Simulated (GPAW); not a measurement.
Runs of GPAW 26.7.0 on BiTe. Symmetry: Fm-3m, No. 225, cubic system. The conventional cell has a = 6.470 Å, b = 6.470 Å, c = 6.470 Å, α = 90.00°, β = 90.00°, γ = 90.00°. Around Bi (site symmetry m-3m) lie 6 Te at 3.23 Å. Around Te (site symmetry m-3m) lie 6 Bi at 3.23 Å. 

```tsv
task	cell	k mesh	cutoff (eV)	maxiter	optimizer	fmax	max steps	target pressure	gap on the mesh (eV)	pressure (GPa)	relaxed volume (Å³/atom)
relaxation of cell and atoms	relaxed to 2 GPa	7 × 7 × 7	600	150	BFGS	0.02 eV/Å	60	2 GPa	none	2.0	-
relaxation of cell and atoms	relaxed to 10 GPa	7 × 7 × 7	600	150	BFGS	0.02 eV/Å	60	10 GPa	none	9.9	-
relaxation of cell and atoms	relaxed	7 × 7 × 7	600	150	BFGS	0.02 eV/Å	60	-	none	0.0	34.35
single point	as given	6 × 6 × 6	500	120	-	-	-	-	none	0.7	-
relaxation of cell and atoms	relaxed to 30 GPa	7 × 7 × 7	600	150	BFGS	0.02 eV/Å	60	30 GPa	none	30.0	-
relaxation of cell and atoms	relaxed to 20 GPa	7 × 7 × 7	600	150	BFGS	0.02 eV/Å	60	20 GPa	none	20.0	-
relaxation of cell and atoms	relaxed	5 × 5 × 5	600	150	BFGS	0.02 eV/Å	60	-	none	0.0	34.17
band structure	as given	5 × 5 × 5	600	150	-	-	-	-	-	(a)	-
```

Alike in all rows: level PBE; potentials or basis GPAW PAW data sets (gpaw-data 1.2.1), pw; no spin polarisation; smearing fermi-dirac 0.05 eV.

Q: Fill in the values left out.

A: (a) 0.5.

Caveats: spin-orbit coupling is left out, which moves the levels of the heavy elements; the real-space grid changes only in steps as the cell moves (some runs); the volume moved by over 15 % at a fixed basis, so the end points are rough (some runs); the cutoff is short for stress and forces, so pressures can be off by a GPa or more (some runs).

A k mesh can miss the band edges, and the runs leave out spin-orbit coupling on Bi, Te.

A gap of «none» marks a metal or a gap under the smearing width.

Wall times with 2 atoms in the input: PBE single point, 8.5 s on one thread of AMD EPYC 7R13 (Zen 3); PBE cell relaxation (6 runs), 25 to 65 s each on one thread of Arm Neoverse V2; PBE band structure, 58 s on one thread of Arm Neoverse V2. The times give a sense of scale, and aren't a controlled comparison. The hosts were shared with other jobs.
